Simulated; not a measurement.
# Cu: two normal modes frozen in, part 2 of 3

Aim: map the energy of Cu (P6_3/mmc, No. 194; 2 atoms in the cell) over two coordinates, and find its wells, ridges and stiffness.

DFT LDA, scalar-relativistic, plane waves, PAW.

## Step 4: Reference cell

Contents of input.yaml:

```yaml
crystal:
  lattice:
    - [2.4883286535, 0.0, 0.0]
    - [-1.2441643268, 2.1549558269, 0.0]
    - [0.0, 0.0, 4.0637143877]
  atoms:
    - { symbol: Cu, position: [0.3333333333, 0.6666666667, 0.25] }
    - { symbol: Cu, position: [0.6666666667, 0.3333333333, 0.75] }
basis:
  ecutwfc: 520.0
kpoints:
  mp_grid: { grid: [21, 21, 12] }
hamiltonian:
  xc: lda
  pseudopotentials: { kind: paw, paw: { folder: soft_1 } }
scf:
  occupations: { method: gaussian, width: 0.15 }
output:
  forces: true
  stress: true
  eigenvalues: true
```

Launch:

```
$ dft run input.yaml --threads 1 --pin off --max-ram 2048MiB --backend cpu --events-out ev --progress --plain --runs-dir out
```

Output (excerpt; [...] marks lines left out):

```text
Warning: <dir> the record states the generating functional pbe (its physics header spells it `PBE`), which answers neither for hamiltonian.xc's functional nor for the lda family's — results may be inconsistent (PPs are generated against a specific XC)
Warning: RAYON_NUM_THREADS=1 ignored (pool sized by the plan → 1); use --threads N
[...]
Pseudopotentials: kind: paw
Pseudopotential: Cu, paw, valence charge 19, recommended cutoff 420 eV (normal), <dir>
Functional definition: SPW92
[...]
Crystal: 2 atoms, lattice volume = 21.791 Å³
Basis set: ecut = 520 eV, 591 PW (Γ)
[...]
SCF converged after 7 iterations
Free energy (F): -13111.433260 eV
[...]
E sigma→0 (E₀):  -13111.429985 eV
Entropy (-TS):   -0.006550 eV (-3.275 meV/atom)
Fermi energy:    17.695601 eV
[...]
--- Forces (eV/Å), atoms counted from 1 ---
  atom   1  Cu     0.00000000     0.00000000    -0.00000000
  atom   2  Cu    -0.00000000     0.00000000     0.00000000
[...]
--- Stress (GPa, compression-positive) ---
       -0.762351      -0.000000      -0.000000
       -0.000000      -0.762351      -0.000000
       -0.000000      -0.000000       1.225058
  P = ⅓ Tr σ = -0.0999 GPa (-0.999 kbar)
--- Band table (eV; the first three rows and the last of 336) ---
[... band rows left out ...]
[...]
```

Run time: 17 s. Hardware: 1 thread of Intel Xeon Platinum 8259CL at 2.50GHz (Skylake/Cascade Lake), shared host; peak memory 0.5 GiB.

## Step 5: Changed: accuracy low, ecutwfc left out

Edit input.yaml of step 4 so:

```diff
@@ -8,4 +8,2 @@
     - { symbol: Cu, position: [0.6666666667, 0.3333333333, 0.75] }
-basis:
-  ecutwfc: 520.0
 kpoints:
@@ -19,3 +17,4 @@
   forces: true
+  eigenvalues: true
   stress: true
-  eigenvalues: true
+accuracy: low
```

Launch:

```
$ dft run input.yaml --threads 1 --pin off --max-ram 2048MiB --backend cpu --events-out ev --progress --plain --runs-dir out
```

Output (excerpt; [...] marks lines left out):

```text
Warning: <dir> the record states the generating functional pbe (its physics header spells it `PBE`), which answers neither for hamiltonian.xc's functional nor for the lda family's — results may be inconsistent (PPs are generated against a specific XC)
Warning: RAYON_NUM_THREADS=1 ignored (pool sized by the plan → 1); use --threads N
[...]
[... 3 set-up lines as earlier in the session ...]
[...]
Crystal: 2 atoms, lattice volume = 21.791 Å³
Basis set: ecut = 420 eV, 391 PW (Γ)
[...]
SCF converged after 7 iterations
Free energy (F): -13111.430453 eV
[...]
E sigma→0 (E₀):  -13111.427179 eV
Entropy (-TS):   -0.006548 eV (-3.274 meV/atom)
Fermi energy:    17.697736 eV
[...]
--- Forces (eV/Å), atoms counted from 1 ---
  atom   1  Cu     0.00000000     0.00000000    -0.00000000
  atom   2  Cu    -0.00000000    -0.00000000     0.00000000
[...]
--- Stress (GPa, compression-positive) ---
       -0.761767      -0.000000      -0.000000
       -0.000000      -0.761767      -0.000000
       -0.000000      -0.000000       1.224505
  P = ⅓ Tr σ = -0.0997 GPa (-0.997 kbar)
--- Band table (eV; the first three rows and the last of 336) ---
[... band rows left out ...]
[...]
```

It took 14 s on 1 thread of Intel Xeon Platinum 8259CL at 2.50GHz (Skylake/Cascade Lake), shared host; peak memory 0.45 GiB.

| run | ending | energy change | pressure (GPa) | gap (eV) | force (eV/Å) | cycles | time |
| --- | --- | --- | --- | --- | --- | --- | --- |
| step 4 | converged | 0 | -0.1 | 0.00 | 0.00 | 7 | 17 s |
| variant | converged | +1.4 meV/atom | -0.1 | 0.00 | 0.00 | 7 | 14 s |

Changing the accuracy level and cutoff moves the energy by +1.4 meV/atom.

## Step 6: Zone-centre phonons by finite displacements

Edit input.yaml of step 4 so:

```diff
@@ -18,4 +18,8 @@
 output:
-  forces: true
-  stress: true
   eigenvalues: true
+phonons:
+  method: fd
+  supercell: [1, 1, 1]
+  amplitude: 0.02
+  eigenvectors: true
+  dielectric: false
```

Launch:

```
$ dft run input.yaml --threads 1 --pin off --max-ram 2048MiB --backend cpu --events-out ev --progress --plain --runs-dir out
```

Output (excerpt; [...] marks lines left out):

```text
Warning: <dir> the record states the generating functional pbe (its physics header spells it `PBE`), which answers neither for hamiltonian.xc's functional nor for the lda family's — results may be inconsistent (PPs are generated against a specific XC)
Warning: RAYON_NUM_THREADS=1 ignored (pool sized by the plan → 1); use --threads N
[...]
[... 3 set-up lines as earlier in the session ...]
[...]
Crystal: 2 atoms, lattice volume = 21.791 Å³
Basis set: ecut = 520 eV, 591 PW (Γ)
[...]
  ASR residual: 7.573e-4 → 0.000e0 eV/Å²; symmetrization residual: 7.105e-15 eV/Å²
  largest component of a force at the reference: 7.9e-17 eV/Å
  ASR residual per site (eV/Å²): 7.57e-4 7.57e-4
  Γ frequencies (cm⁻¹): 0.00 0.00 0.00 115.70 115.70 274.73
  density of states and harmonic sums: on the 28×28×15 q-mesh, interpolated from the force constants of a 1×1×1 supercell (no non-analytic term)
  largest difference from the sums on the solved wave vectors: F 5.99e-1 eV, S 8.57e-4 and C_V 2.58e-4 eV/K
[...]
```

Wall time 3.1 min (1 thread of Intel Xeon Platinum 8259CL at 2.50GHz (Skylake/Cascade Lake), shared host); peak memory 1.3 GiB.

Wavenumbers in cm⁻¹, from the file of eigenvectors (i: imaginary; no LO–TO term): 1: 0, 2: 0, 3: 0, 4: 116, 5: 116, 6: 275. Three modes near zero are the rigid translations.

## Step 7: The grid

The energy is mapped over two normal modes frozen in (zone-centre modes of the cell shown).

The axes are (1) amplitude of mode 5 (116 cm⁻¹), largest displacement: 5 values from −0.138 Å; (2) amplitude of mode 6 (275 cm⁻¹), largest displacement: 5 values from −0.130 Å.

Nothing else is relaxed (the cell and all other modes fixed). Energies count from the relaxed high-symmetry cell. Points are written as (first, second).

Displacement patterns for an amplitude of 1 (Å):

| atom | x1 | y1 | z1 | x2 | y2 | z2 |
| --- | --- | --- | --- | --- | --- | --- |
| Cu1 | 0.000 | 1.000 | 0.000 | 0.000 | 0.000 | 1.000 |
| Cu2 | 0.000 | -1.000 | 0.000 | 0.000 | 0.000 | -1.000 |

Of the runs on the grid, 8 are shown in the steps below; the others differ only in the two coordinates.

## Step 8: Point (0.138 Å, −0.130 Å)

Contents of input.yaml:

```yaml
crystal:
  lattice:
    - [2.4883286535, 0.0, 0.0]
    - [-1.2441643268, 2.1549558269, 0.0]
    - [0.0, 0.0, 4.0637143877]
  atoms:
    - { symbol: Cu, position: [0.3653525511, 0.7307051023, 0.2180095628] }
    - { symbol: Cu, position: [0.6346474489, 0.2692948977, 0.7819904372] }
basis:
  ecutwfc: 520.0
kpoints:
  mp_grid: { grid: [21, 21, 12] }
hamiltonian:
  xc: lda
  pseudopotentials: { kind: paw, paw: { folder: soft_1 } }
scf:
  occupations: { method: gaussian, width: 0.15 }
output:
  forces: true
  stress: true
  eigenvalues: true
```

Launch:

```
$ dft run input.yaml --threads 1 --pin off --max-ram 2048MiB --backend cpu --events-out ev --progress --plain --runs-dir out
```

Output (excerpt; [...] marks lines left out):

```text
Warning: <dir> the record states the generating functional pbe (its physics header spells it `PBE`), which answers neither for hamiltonian.xc's functional nor for the lda family's — results may be inconsistent (PPs are generated against a specific XC)
Warning: RAYON_NUM_THREADS=1 ignored (pool sized by the plan → 1); use --threads N
[...]
[... 3 set-up lines as earlier in the session ...]
[...]
Crystal: 2 atoms, lattice volume = 21.791 Å³
Basis set: ecut = 520 eV, 591 PW (Γ)
[...]
SCF converged after 8 iterations
Free energy (F): -13110.992847 eV
[...]
E sigma→0 (E₀):  -13110.989335 eV
Entropy (-TS):   -0.007025 eV (-3.512 meV/atom)
Fermi energy:    17.711662 eV
[...]
--- Forces (eV/Å), atoms counted from 1 ---
  atom   1  Cu     0.00000000    -0.98614124     2.99045452
  atom   2  Cu    -0.00000000     0.98614124    -2.99045452
[...]
--- Stress (GPa, compression-positive) ---
        0.526168      -0.000000       0.000000
       -0.000000      11.231343      -9.995682
        0.000000      -9.995681      22.104214
  P = ⅓ Tr σ = 11.2872 GPa (112.872 kbar)
--- Band table (eV; the first three rows and the last of 1397) ---
[... band rows left out ...]
[...]
```

Wall time 70 s (1 thread of Intel Xeon Platinum 8259CL at 2.50GHz (Skylake/Cascade Lake), shared host); peak memory 0.98 GiB.

On the map this point reads 440 meV.

## Step 9: Grid point (0.138 Å, 0.000 Å)

Edit input.yaml of step 8 so:

```diff
@@ -6,4 +6,4 @@
   atoms:
-    - { symbol: Cu, position: [0.3653525511, 0.7307051023, 0.2180095628] }
-    - { symbol: Cu, position: [0.6346474489, 0.2692948977, 0.7819904372] }
+    - { symbol: Cu, position: [0.3653525511, 0.7307051023, 0.25] }
+    - { symbol: Cu, position: [0.6346474489, 0.2692948977, 0.75] }
 basis:
```

Launch:

```
$ dft run input.yaml --threads 1 --pin off --max-ram 2048MiB --backend cpu --events-out ev --progress --plain --runs-dir out
```

Output (excerpt; [...] marks lines left out):

```text
Warning: <dir> the record states the generating functional pbe (its physics header spells it `PBE`), which answers neither for hamiltonian.xc's functional nor for the lda family's — results may be inconsistent (PPs are generated against a specific XC)
Warning: RAYON_NUM_THREADS=1 ignored (pool sized by the plan → 1); use --threads N
[...]
[... 3 set-up lines as earlier in the session ...]
[...]
Crystal: 2 atoms, lattice volume = 21.791 Å³
Basis set: ecut = 520 eV, 591 PW (Γ)
[...]
SCF converged after 7 iterations
Free energy (F): -13111.358741 eV
[...]
E sigma→0 (E₀):  -13111.355404 eV
Entropy (-TS):   -0.006674 eV (-3.337 meV/atom)
Fermi energy:    17.686056 eV
[...]
--- Forces (eV/Å), atoms counted from 1 ---
  atom   1  Cu     0.00000000    -0.58736723     0.00000000
  atom   2  Cu    -0.00000000     0.58736723     0.00000000
[...]
--- Stress (GPa, compression-positive) ---
       -3.983297      -0.000000       0.000000
       -0.000000       2.279405       0.000000
        0.000000       0.000000       6.117841
  P = ⅓ Tr σ = 1.4713 GPa (14.713 kbar)
--- Band table (eV; the first three rows and the last of 847) ---
[... band rows left out ...]
[...]
```

Run time: 41 s. Hardware: 1 thread of Intel Xeon Platinum 8259CL at 2.50GHz (Skylake/Cascade Lake), shared host; peak memory 0.73 GiB.

That is 75 meV from the zero.

## Step 10: Grid point (−0.138 Å, 0.000 Å)

Edit input.yaml of step 9 so:

```diff
@@ -6,4 +6,4 @@
   atoms:
-    - { symbol: Cu, position: [0.3653525511, 0.7307051023, 0.25] }
-    - { symbol: Cu, position: [0.6346474489, 0.2692948977, 0.75] }
+    - { symbol: Cu, position: [0.3013141155, 0.602628231, 0.25] }
+    - { symbol: Cu, position: [0.6986858845, 0.397371769, 0.75] }
 basis:
@@ -21 +21,5 @@
   eigenvalues: true
+  write_density: true
+  write_potential: true
+  elf: true
+  volumetric_format: npy
```

Launch:

```
$ dft run input.yaml --threads 1 --pin off --max-ram 2048MiB --backend cpu --events-out ev --progress --plain --runs-dir out
```

Output:

```text
Warning: <dir> the record states the generating functional pbe (its physics header spells it `PBE`), which answers neither for hamiltonian.xc's functional nor for the lda family's — results may be inconsistent (PPs are generated against a specific XC)
Warning: RAYON_NUM_THREADS=1 ignored (pool sized by the plan → 1); use --threads N
[... 6 set-up lines as earlier in the session ...]
Crystal: 2 atoms, lattice volume = 21.791 Å³
Basis set: ecut = 520 eV, 591 PW (Γ)
Bands: 23, of which v1, the nominal top of the filled ones, is band 19 counted from 1 (18 counted from 0)
Symmetry: 8 space group operations
Space group: Cmcm (ITA 63), of the structure as read, at distance tolerance 2.8e-5 Å
k-points: 847 of 5292
[... 7 set-up lines as earlier in the session ...]
SCF iter   1: F=—  HF=-13113.750320 eV  |F-HF|=—  |Δ(HF+E_count)|=         —  Δρ=3.10e-1  dr2=1.21e1  ethr=3.10e-3  ⟨swp⟩=4.5  Hψ=69943  notcnv=0
preconditioner: auto → none  [metal: Δε(μ)=0.007 eV  Ē_g=10.512 eV  σ=0.150 eV  W_gap=0.02  n_scr=8 (ndim 8)  ℏωp=37.3 eV  f_vac=0.000  D(μ)=0.82/eV (n_scr^D=2)  sad-step TF]
SCF iter   2: F=—  HF=-13111.933365 eV  |F-HF|=—  |Δ(HF+E_count)|=    1.82e0  Δρ=1.31e-1  dr2=2.41e0  ethr=3.10e-3  ⟨swp⟩=2.1  Hψ=39403  notcnv=0  defer=113
SCF iter   3: F=—  HF=-13111.425663 eV  |F-HF|=—  |Δ(HF+E_count)|=   5.08e-1  Δρ=3.55e-2  dr2=1.87e-1  ethr=3.10e-3  ⟨swp⟩=2.1  Hψ=29567  notcnv=0  defer=113
SCF iter   4: F=—  HF=-13111.387236 eV  |F-HF|=—  |Δ(HF+E_count)|=   3.84e-2  Δρ=3.80e-3  dr2=8.82e-4  ethr=4.93e-4  ⟨swp⟩=2.1  Hψ=28627  notcnv=0  defer=113
SCF iter   5: F=—  HF=-13111.391007 eV  |F-HF|=—  |Δ(HF+E_count)|=   3.77e-3  Δρ=7.83e-4  dr2=7.61e-5  ethr=2.32e-6  ⟨swp⟩=2.0  Hψ=39275  notcnv=0  defer=113
SCF iter   6: F=—  HF=-13111.390988 eV  |F-HF|=—  |Δ(HF+E_count)|=   1.84e-5  Δρ=3.38e-5  dr2=1.22e-7  ethr=2.00e-7  ⟨swp⟩=2.0  Hψ=27917  notcnv=0  defer=113
SCF iter   7: F=-13111.390989 eV  HF=-13111.390989 eV  |F-HF|=1.18e-9  |Δ(HF+E_count)|=   1.19e-7  Δρ=5.34e-6  dr2=2.58e-9  ethr=2.63e-10  ⟨swp⟩=8.8  Hψ=143851  notcnv=0
SCF 1 converged in 7 iterations: F = -13111.390989 eV  dr2 = 2.58e-9
  Residual-converged pass: ⟨swp⟩=1.0  Hψ=22884  notcnv=0  max |occ|·‖R‖ = 7.1e-9 eV (tolerance 1.0e-8 eV)  dr2=2.58e-9  dr2_onsite=1.27e-9  max |Δocc| = 9.9e-11
SCF converged after 7 iterations
Free energy (F): -13111.390989 eV
Harris-Foulkes:  -13111.390989 eV  (|F-HF|=1.18e-9)
Internal energy: -13111.385107 eV  (E = F + TS)
E sigma→0 (E₀):  -13111.388048 eV
Entropy (-TS):   -0.005881 eV (-2.941 meV/atom)
Fermi energy:    17.706607 eV
--- Per-component energies (eV) ---
  E_band       = -686.079898
  E_kinetic    = 528.600143
  E_local      = -8720.836454  (includes V_loc(G=0)·N_el)
  E_nonlocal   = 1785.717778
  E_hartree    = 3692.714001
  E_xc         = -139.311975
  E_vxc        = -180.606970  (∫ρ·V_xc dr)
  E_paw        = -3490.707017  (= ΣΔE_a)
  E_vpaw       = -1484.389208  (= ΣTr[D̂ρ^β])
  E_aug_tail   = 0.000674  (compensation charges beyond the density's cutoff)
  E_ewald      = -6768.461579
  E_core_change = 0.899322  (= ΣΔE_core)
  E_smearing   = -0.005881  (= −TS)
  E_closure    = 0.000000  (closes the sum)
  Σ components = -13111.390989   (vs F -13111.390989, Δ=0.00e0)
--- Forces (eV/Å), atoms counted from 1 ---
  atom   1  Cu    -0.00000000     0.24660706     0.00000000
  atom   2  Cu     0.00000000    -0.24660706     0.00000000
  max |Σ_I F_I| component: 0.00e0 eV/Å
--- Stress (GPa, compression-positive) ---
        2.999932       0.000000       0.000000
        0.000000      -4.630055       0.000000
        0.000000       0.000000       4.104620
  P = ⅓ Tr σ = 0.8248 GPa (8.248 kbar)
--- Band table (eV; the first three rows and the last of 847) ---
  k-point 0: bands = ["-94.2905", "-94.2671", "-52.1788", "-52.0696", "-52.0311", "-52.0152", "-52.0149", "-52.0117", "7.6331", "12.0595", "14.1083", "14.3511", "14.5443", "14.6809", "14.7291", "14.7607", "15.3856", "15.5193", "16.1084", "16.4139", "21.8094", "39.3852", "39.8745"]
  k-point 1: bands = ["-94.2901", "-94.2675", "-52.1760", "-52.0689", "-52.0318", "-52.0191", "-52.0137", "-52.0117", "7.7003", "12.0239", "14.1026", "14.3423", "14.5286", "14.7105", "14.7194", "14.7486", "15.3982", "15.5290", "16.0873", "16.1123", "22.2791", "39.4323", "39.9630"]
  k-point 2: bands = ["-94.2890", "-94.2687", "-52.1680", "-52.0670", "-52.0337", "-52.0275", "-52.0133", "-52.0118", "7.9006", "11.8961", "14.0870", "14.3298", "14.4882", "14.6590", "14.7138", "14.8191", "15.3478", "15.5451", "15.5540", "16.0253", "23.4511", "39.4751", "39.6803"]
  k-point 846: bands = ["-94.2650", "-94.2650", "-52.1703", "-52.1703", "-52.0640", "-52.0640", "-52.0501", "-52.0501", "12.6503", "12.6503", "13.6206", "13.6206", "14.1618", "14.1618", "15.0824", "15.0824", "16.0394", "16.0394", "18.1494", "18.1494", "27.2369", "27.2369", "27.6625"]
```

It took 55 s on 1 thread of Intel Xeon Platinum 8259CL at 2.50GHz (Skylake/Cascade Lake), shared host; peak memory 0.72 GiB.

The maps below are laid out on this run's own conventional cell (a, b, c = 2.488, 4.310, 4.064 Å).

Density in a lattice plane of the grid's cell (edges 4.31 and 4.06 Å, at 0.500 of the third edge), which holds Cu.

Values in e/Å³, 12 rows by 12 columns:
```
 0.32  0.84  2.08  1.82  0.65  0.26  0.19  0.20  0.24  0.26  0.24  0.24
 0.52  4.13 21.76 16.99  2.61  0.40  0.22  0.23  0.28  0.28  0.24  0.26
 0.69  8.24 56.66 42.89  4.79  0.50  0.25  0.25  0.31  0.32  0.26  0.28
 0.52  4.14 21.95 17.12  2.61  0.40  0.22  0.23  0.28  0.29  0.26  0.26
 0.32  0.84  2.04  1.79  0.65  0.26  0.19  0.20  0.24  0.27  0.26  0.24
 0.25  0.29  0.37  0.37  0.28  0.20  0.17  0.20  0.28  0.37  0.37  0.29
 0.32  0.24  0.26  0.27  0.24  0.20  0.19  0.26  0.65  1.79  2.04  0.84
 0.52  0.26  0.26  0.29  0.28  0.23  0.22  0.40  2.61 17.12 21.95  4.14
 0.69  0.28  0.26  0.32  0.31  0.25  0.25  0.50  4.79 42.89 56.66  8.24
 0.52  0.26  0.24  0.28  0.28  0.23  0.22  0.40  2.61 16.99 21.76  4.13
 0.32  0.24  0.24  0.26  0.24  0.20  0.19  0.26  0.65  1.82  2.08  0.84
 0.25  0.29  0.35  0.36  0.28  0.20  0.17  0.20  0.28  0.36  0.35  0.29
```
Columns run along the first of these edges and rows up along the second, over one cell in 12 and 12 even steps from the bottom left corner. Atoms in the plane (fractional): Cu at (0.80, 0.25), Cu at (0.20, 0.75).

ELF in the same plane.

Ten even steps from '0' (0.15) to '9' (0.76):
```
000000000001111111111111
000000000001111111222211
000133200000111111112210
000489620000111111112210
000489620000111111112210
000133200000111111112210
000000000001111111222211
000000000001111111111111
110000001111111110000001
011111111111110000000000
011222211111110000000000
001221111111100000233100
001221111111100002698400
001221111111100002698400
001221111111100000233100
011222211111110000000000
011111111111110000000000
110000001111111110000001
```
Columns run along the first of these edges and rows up along the second, over one cell in 24 and 18 even steps from the bottom left corner. Atoms in the plane (fractional): Cu at (0.80, 0.25), Cu at (0.20, 0.75).

Both are smooth fields of the valence electrons: close to the nuclei they are not physical.

Energy on the map's scale: 42 meV.

## Step 11: Point (−0.138 Å, −0.130 Å)

Contents of input.yaml:

```yaml
crystal:
  lattice:
    - [2.4883286535, 0.0, 0.0]
    - [-1.2441643268, 2.1549558269, 0.0]
    - [0.0, 0.0, 4.0637143877]
  atoms:
    - { symbol: Cu, position: [0.3013141155, 0.602628231, 0.2180095628] }
    - { symbol: Cu, position: [0.6986858845, 0.397371769, 0.7819904372] }
basis:
  ecutwfc: 520.0
kpoints:
  mp_grid: { grid: [21, 21, 12] }
hamiltonian:
  xc: lda
  pseudopotentials: { kind: paw, paw: { folder: soft_1 } }
scf:
  occupations: { method: gaussian, width: 0.15 }
output:
  forces: true
  stress: true
  eigenvalues: true
```

Launch:

```
$ dft run input.yaml --threads 1 --pin off --max-ram 2048MiB --backend cpu --events-out ev --progress --plain --runs-dir out
```

Output (excerpt; [...] marks lines left out):

```text
[...]
SCF converged after 8 iterations
Free energy (F): -13111.046583 eV
[...]
E sigma→0 (E₀):  -13111.043339 eV
Entropy (-TS):   -0.006489 eV (-3.245 meV/atom)
Fermi energy:    17.727987 eV
[...]
--- Forces (eV/Å), atoms counted from 1 ---
  atom   1  Cu    -0.00000000     0.41555453     2.81259020
  atom   2  Cu     0.00000000    -0.41555453    -2.81259020
[...]
--- Stress (GPa, compression-positive) ---
       12.513921       0.000000      -0.000000
        0.000000      -0.647250       4.407063
       -0.000000       4.407063      19.145489
  P = ⅓ Tr σ = 10.3374 GPa (103.374 kbar)
--- Band table (eV; the first three rows and the last of 1397) ---
  k-point 0: bands = ["-94.3394", "-94.2985", "-52.2654", "-52.1293", "-52.0575", "-52.0499", "-52.0475", "-52.0360", "7.5822", "11.8910", "13.9988", "14.2113", "14.2876", "14.3995", "14.6739", "14.9159", "15.4203", "15.5583", "16.2064", "16.7003", "21.5298", "39.2944", "39.9167"]
[...]
```

Wall time 76 s (1 thread of Intel Xeon Platinum 8259CL at 2.50GHz (Skylake/Cascade Lake), shared host); peak memory 0.99 GiB.

Energy on the map's scale: 387 meV.

## Step 12: Point (0.000 Å, −0.130 Å)

Edit input.yaml of step 11 so:

```diff
@@ -6,4 +6,4 @@
   atoms:
-    - { symbol: Cu, position: [0.3013141155, 0.602628231, 0.2180095628] }
-    - { symbol: Cu, position: [0.6986858845, 0.397371769, 0.7819904372] }
+    - { symbol: Cu, position: [0.3333333333, 0.6666666667, 0.2180095628] }
+    - { symbol: Cu, position: [0.6666666667, 0.3333333333, 0.7819904372] }
 basis:
```

Launch:

```
$ dft run input.yaml --threads 1 --pin off --max-ram 2048MiB --backend cpu --events-out ev --progress --plain --runs-dir out
```

Output (excerpt; [...] marks lines left out):

```text
[...]
SCF converged after 8 iterations
Free energy (F): -13111.117613 eV
[...]
E sigma→0 (E₀):  -13111.113725 eV
Entropy (-TS):   -0.007775 eV (-3.888 meV/atom)
Fermi energy:    17.704289 eV
[...]
--- Forces (eV/Å), atoms counted from 1 ---
  atom   1  Cu     0.00000000     0.00000000     2.56731567
  atom   2  Cu    -0.00000000    -0.00000000    -2.56731567
[...]
--- Stress (GPa, compression-positive) ---
        5.978975      -0.000000       0.000000
       -0.000000       5.978975      -0.000000
        0.000000      -0.000000      14.877004
  P = ⅓ Tr σ = 8.9450 GPa (89.450 kbar)
--- Band table (eV; the first three rows and the last of 521) ---
  k-point 0: bands = ["-94.3328", "-94.2960", "-52.2394", "-52.0900", "-52.0900", "-52.0493", "-52.0493", "-52.0353", "7.5785", "11.8995", "14.2707", "14.2707", "14.3679", "14.3679", "14.3726", "15.1055", "15.1055", "15.9352", "15.9352", "16.6934", "21.5148", "39.7195", "40.4332"]
[...]
```

Wall time 30 s (1 thread of Intel Xeon Platinum 8259CL at 2.50GHz (Skylake/Cascade Lake), shared host); peak memory 0.58 GiB.

Energy on the map's scale: 316 meV.

[end of part 2 of 3]
